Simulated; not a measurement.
# SiGeH₄ (triplet): one geometry, many settings, part 2 of 2

Gaussian basis; the settings change from run to run.

## 4. MP2 on UHF/def2-SVP

Input file in.yaml:

```yaml
crystal:
  periodic: [false, false, false]
  atoms:
    - {symbol: Si, position_ang: [-0.000654, -0.093078, 1.769086]}
    - {symbol: Ge, position_ang: [-0.000135, 0.013219, -0.658153]}
    - {symbol: H, position_ang: [0.002033, 1.432640, 1.804104]}
    - {symbol: H, position_ang: [-0.031486, -1.361054, -1.353967]}
    - {symbol: H, position_ang: [1.269853, 0.747832, -1.142672]}
    - {symbol: H, position_ang: [-1.212415, 0.821483, -1.170072]}
basis:
  gaussian: {orbitals: def2-SVP}
magnetization: {spin_polarized: true, initial_magnetization: 2}
correlation: {method: mp2, electrons: outside_noble_gas}
output: {forces: true}
```

Command:

```console
> dft run in.yaml --threads 1 --pin off --events-out ev --progress --plain --max-ram 2393MiB
```

Standard output:

```text
Functional definition: HF
  name "HF"
  cite "Fock, Z. Phys. 61, 126 (1930) doi:10.1007/BF01340294"
  parent pbe
  exchange = exact_x
  correlation = 0
687 factors; integrals over basis functions are off by at most 1.3e-3 eV
mean field evaluation 1: about -64385.8972 eV, gradient 9.0e0 eV
mean field evaluation 2: about -64385.8978 eV, gradient 9.0e0 eV
mean field evaluation 4: about -64387.0425 eV, gradient 1.9e0 eV
mean field evaluation 8: about -64387.1173 eV, gradient 1.2e-1 eV
mean field -64387.11822396 eV, -2366.1829515742 hartree, gradient 2.1e-6 eV, S^2 2.009035; 0 other end points of the search recorded, 0 dependent functions left out
19 core orbitals not correlated: weight in the atoms' cores, before any rotation towards them, 0.999 or more for the frozen orbitals, at most 0.000 for the correlated occupied ones
reference -64387.11822396 eV, -2366.1829515742 hartree; 7, 5 occupied and 44, 46 virtual orbitals, 687 factors
second order -4.55149283 eV of doubles, -0.00000000 eV of singles
the calculation of the forces begins
mean field evaluation 16: about -64387.1182 eV, gradient 2.1e-6 eV
Total energy: -64391.66971678 eV, -2366.3502158504 hartree
Atom 0 at    -0.000654    -0.093078     1.769086 Å, force    -0.023954     1.244178    -1.164881 eV/Å
Atom 1 at    -0.000135     0.013219    -0.658153 Å, force     0.044362    -0.764311    -0.270755 eV/Å
Atom 2 at     0.002033     1.432640     1.804104 Å, force     0.006921    -0.474887     0.964670 eV/Å
Atom 3 at    -0.031486    -1.361054    -1.353967 Å, force    -0.003503     0.030500     0.004931 eV/Å
Atom 4 at     1.269853     0.747832    -1.142672 Å, force    -0.036944    -0.016006     0.215506 eV/Å
Atom 5 at    -1.212415     0.821483    -1.170072 Å, force     0.013119    -0.019473     0.250529 eV/Å
Dipole moment:    -0.002690    -0.073577     0.067389 e Å
```

Run time: 3.2 s. Hardware: 1 thread of Intel Xeon Platinum 8259CL at 2.50GHz, shared host.

From the report: ⟨S²⟩ of the determinant 2.009 (pure triplet: 2.00).

## 5. HF/def2-SVP

in.yaml, as its differences from that of step 4:

```diff
@@ -12,3 +12,3 @@
 magnetization: {spin_polarized: true, initial_magnetization: 2}
-correlation: {method: mp2, electrons: outside_noble_gas}
-output: {forces: true}
+hamiltonian: {xc: hf}
+output: {orbitals: {seedname: orbitals}}
```

Launched as before.

Standard output:

```text
Functional definition: HF
  name "HF"
  cite "Fock, Z. Phys. 61, 126 (1930) doi:10.1007/BF01340294"
  parent pbe
  exchange = exact_x
  correlation = 0
687 factors; integrals over basis functions are off by at most 1.3e-3 eV
mean field evaluation 1: about -64385.8972 eV, gradient 9.0e0 eV
mean field evaluation 2: about -64385.8978 eV, gradient 9.0e0 eV
mean field evaluation 4: about -64387.0425 eV, gradient 1.9e0 eV
mean field evaluation 8: about -64387.1173 eV, gradient 1.2e-1 eV
mean field -64387.11822396 eV, -2366.1829515742 hartree, gradient 4.2e-5 eV, S^2 2.009035; 0 other end points of the search recorded, 0 dependent functions left out
reference -64387.11822396 eV, -2366.1829515742 hartree; 26, 24 occupied and 44, 46 virtual orbitals, 687 factors
Total energy: -64387.11822396 eV, -2366.1829515742 hartree
```

It took 1.6 s on 1 thread of Intel Xeon Platinum 8259CL at 2.50GHz, shared host.

From the report: ⟨S²⟩ of the determinant 2.009 (pure triplet: 2.00).

## 6. CCSDT on UHF/STO-3G

in.yaml, as its differences from that of step 5:

```diff
@@ -10,5 +10,4 @@
 basis:
-  gaussian: {orbitals: def2-SVP}
+  gaussian: {orbitals: STO-3G}
 magnetization: {spin_polarized: true, initial_magnetization: 2}
-hamiltonian: {xc: hf}
-output: {orbitals: {seedname: orbitals}}
+correlation: {method: ccsdt, electrons: outside_noble_gas, diis_vectors: 4}
```

Launched as before.

Standard output:

```text
Functional definition: HF
  name "HF"
  cite "Fock, Z. Phys. 61, 126 (1930) doi:10.1007/BF01340294"
  parent pbe
  exchange = exact_x
  correlation = 0
457 factors; integrals over basis functions are off by at most 3.5e-8 eV
mean field evaluation 1: about -63662.2743 eV, gradient 6.3e0 eV
mean field evaluation 2: about -63662.2841 eV, gradient 6.2e0 eV
mean field evaluation 4: about -63663.1383 eV, gradient 1.1e0 eV
mean field evaluation 8: about -63663.2102 eV, gradient 1.2e-3 eV
mean field evaluation 16: about -63663.2005 eV, gradient 2.7e-1 eV
mean field -63663.20983520 eV, -2339.5798089701 hartree, gradient 8.3e-6 eV, S^2 2.004664; 0 other end points of the search recorded, 0 dependent functions left out
19 core orbitals not correlated, not the lowest: weight in the atoms' cores, before any rotation towards them, 0.793 or more for the frozen orbitals, at most 0.195 for the correlated occupied ones
reference -63663.20983520 eV, -2339.5798089701 hartree; 7, 5 occupied and 5, 7 virtual orbitals, 457 factors
second order -1.54187911 eV of doubles, -0.00000000 eV of singles
cycle   1  -2.05496866 eV  change   -5.1e-1 eV  update   6.6e-2
cycle   2  -2.37928502 eV  change   -3.2e-1 eV  update   2.8e-2
cycle   3  -2.39609713 eV  change   -1.7e-2 eV  update   6.8e-3
cycle   4  -2.40038818 eV  change   -4.3e-3 eV  update   2.6e-3
cycle   5  -2.40029868 eV  change    8.9e-5 eV  update   1.2e-3
cycle   6  -2.39994199 eV  change    3.6e-4 eV  update   4.8e-4
cycle   7  -2.40002576 eV  change   -8.4e-5 eV  update   2.1e-4
cycle   8  -2.40013206 eV  change   -1.1e-4 eV  update   1.0e-4
cycle   9  -2.40020580 eV  change   -7.4e-5 eV  update   5.0e-5
cycle  10  -2.40019528 eV  change    1.1e-5 eV  update   2.3e-5
cycle  11  -2.40018051 eV  change    1.5e-5 eV  update   1.2e-5
cycle  12  -2.40016942 eV  change    1.1e-5 eV  update   6.4e-6
cycle  13  -2.40016818 eV  change    1.2e-6 eV  update   3.1e-6
cycle  14  -2.40016980 eV  change   -1.6e-6 eV  update   1.5e-6
cycle  15  -2.40017100 eV  change   -1.2e-6 eV  update   8.2e-7
cycle  16  -2.40017153 eV  change   -5.3e-7 eV  update   4.5e-7
Total energy: -63665.61000673 eV, -2339.6680136471 hartree
```

It took 0.96 s on 1 thread of Intel Xeon Platinum 8259CL at 2.50GHz, shared host.

From the report: ⟨S²⟩ of the determinant 2.005 (pure triplet: 2.00); correlation -2.4002 eV; T1 0.006; largest double amplitude 0.06.

## 7. CCSD on UHF/def2-SVP

in.yaml, as its differences from that of step 6:

```diff
@@ -10,4 +10,5 @@
 basis:
-  gaussian: {orbitals: STO-3G}
+  gaussian: {orbitals: def2-SVP}
 magnetization: {spin_polarized: true, initial_magnetization: 2}
-correlation: {method: ccsdt, electrons: outside_noble_gas, diis_vectors: 4}
+correlation: {method: ccsd, electrons: outside_noble_gas, diis_vectors: 2}
+output: {forces: true}
```

The command is unchanged.

Standard output:

```text
Functional definition: HF
  name "HF"
  cite "Fock, Z. Phys. 61, 126 (1930) doi:10.1007/BF01340294"
  parent pbe
  exchange = exact_x
  correlation = 0
687 factors; integrals over basis functions are off by at most 1.3e-3 eV
mean field evaluation 1: about -64385.8972 eV, gradient 9.0e0 eV
mean field evaluation 2: about -64385.8978 eV, gradient 9.0e0 eV
mean field evaluation 4: about -64387.0425 eV, gradient 1.9e0 eV
mean field evaluation 8: about -64387.1173 eV, gradient 1.2e-1 eV
mean field evaluation 16: about -64386.8705 eV, gradient 3.5e0 eV
mean field evaluation 32: about -64384.6077 eV, gradient 3.2e-2 eV
mean field -64387.11822396 eV, -2366.1829515742 hartree, gradient 2.1e-6 eV, S^2 2.009035; 1 other end points of the search recorded, 0 dependent functions left out
determinant -64387.11822396 eV, -2366.1829515742 hartree, with singles and doubles -64392.80326341 eV, -2366.3918729205 hartree
determinant -64384.60776640 eV, -2366.0906939606 hartree, with singles and doubles -64390.59822066 eV, -2366.3108390942 hartree
19 core orbitals not correlated: weight in the atoms' cores, before any rotation towards them, 0.999 or more for the frozen orbitals, at most 0.000 for the correlated occupied ones
reference -64387.11822396 eV, -2366.1829515742 hartree; 7, 5 occupied and 44, 46 virtual orbitals, 687 factors
second order -4.55149283 eV of doubles, -0.00000000 eV of singles
cycle   1  -5.68543634 eV  change   -4.0e-4 eV  update   1.5e-3
cycle   2  -5.68594916 eV  change   -5.1e-4 eV  update   1.2e-3
cycle   3  -5.68599292 eV  change   -4.4e-5 eV  update   6.3e-4
cycle   4  -5.68593971 eV  change    5.3e-5 eV  update   2.8e-4
cycle   5  -5.68604175 eV  change   -1.0e-4 eV  update   1.4e-4
cycle   6  -5.68610808 eV  change   -6.6e-5 eV  update   5.4e-5
cycle   7  -5.68614868 eV  change   -4.1e-5 eV  update   3.2e-5
cycle   8  -5.68617194 eV  change   -2.3e-5 eV  update   2.1e-5
cycle   9  -5.68617609 eV  change   -4.2e-6 eV  update   1.4e-5
cycle  10  -5.68617196 eV  change    4.1e-6 eV  update   1.1e-5
cycle  11  -5.68616570 eV  change    6.3e-6 eV  update   7.3e-6
cycle  12  -5.68616259 eV  change    3.1e-6 eV  update   3.7e-6
cycle  13  -5.68616072 eV  change    1.9e-6 eV  update   2.3e-6
cycle  14  -5.68615982 eV  change    9.1e-7 eV  update   1.3e-6
cycle  15  -5.68615991 eV  change   -9.9e-8 eV  update   7.5e-7
the calculation of the forces begins
Total energy: -64392.80438387 eV, -2366.3919140968 hartree
Atom 0 at    -0.000654    -0.093078     1.769086 Å, force    -0.023615     1.095696    -1.032249 eV/Å
Atom 1 at    -0.000135     0.013219    -0.658153 Å, force     0.042529    -0.752021    -0.283397 eV/Å
Atom 2 at     0.002033     1.432640     1.804104 Å, force     0.006882    -0.353703     0.942129 eV/Å
Atom 3 at    -0.031486    -1.361054    -1.353967 Å, force    -0.005069    -0.034820    -0.025231 eV/Å
Atom 4 at     1.269853     0.747832    -1.142672 Å, force     0.029697     0.022124     0.183139 eV/Å
Atom 5 at    -1.212415     0.821483    -1.170072 Å, force    -0.050423     0.022724     0.215609 eV/Å
Dipole moment:    -0.002623    -0.068572     0.048202 e Å
```

Run time: 12 s. Hardware: 1 thread of Intel Xeon Platinum 8259CL at 2.50GHz, shared host; peak memory 0.25 GiB.

From the report: ⟨S²⟩ of the determinant 2.009 (pure triplet: 2.00); correlation -5.6862 eV; T1 0.018; largest double amplitude 0.03.

## 8. The runs in one table

| level | correlated | functions | energy (eV) | time |
| --- | --- | --- | --- | --- |
| CCSD(T)/STO-3G (on PBE0 orbitals) | valence | 31 | -63665.5773 | 2.8 s |
| MRCISD+Q(relaxed)(4,5)/STO-3G (excited root 1 of an average) | all | 31 | -63662.5105 | 4.3 s |
| MP2 on UHF/def2-SVP | outside noble gas | 70 | -64391.6697 | 3.2 s |
| HF/def2-SVP |  | 70 | -64387.1182 | 1.6 s |
| CCSDT on UHF/STO-3G | outside noble gas | 31 | -63665.6100 | 0.96 s |
| CCSD on UHF/def2-SVP | outside noble gas | 70 | -64392.8044 | 12 s |

## 9. Outcome

The summary covers parts 1 to 2.

| quantity | value |
| --- | --- |
| runs | 6 |
| quickest | CCSDT on UHF/STO-3G, 0.96 s |
| slowest | CCSD on UHF/def2-SVP, 12 s |

In words: Total energies in different bases, with other cores or another treatment of relativity can't be set against each other. CCSD on UHF/def2-SVP took 13 times as long as CCSDT on UHF/STO-3G; the jobs differ in more than the method.
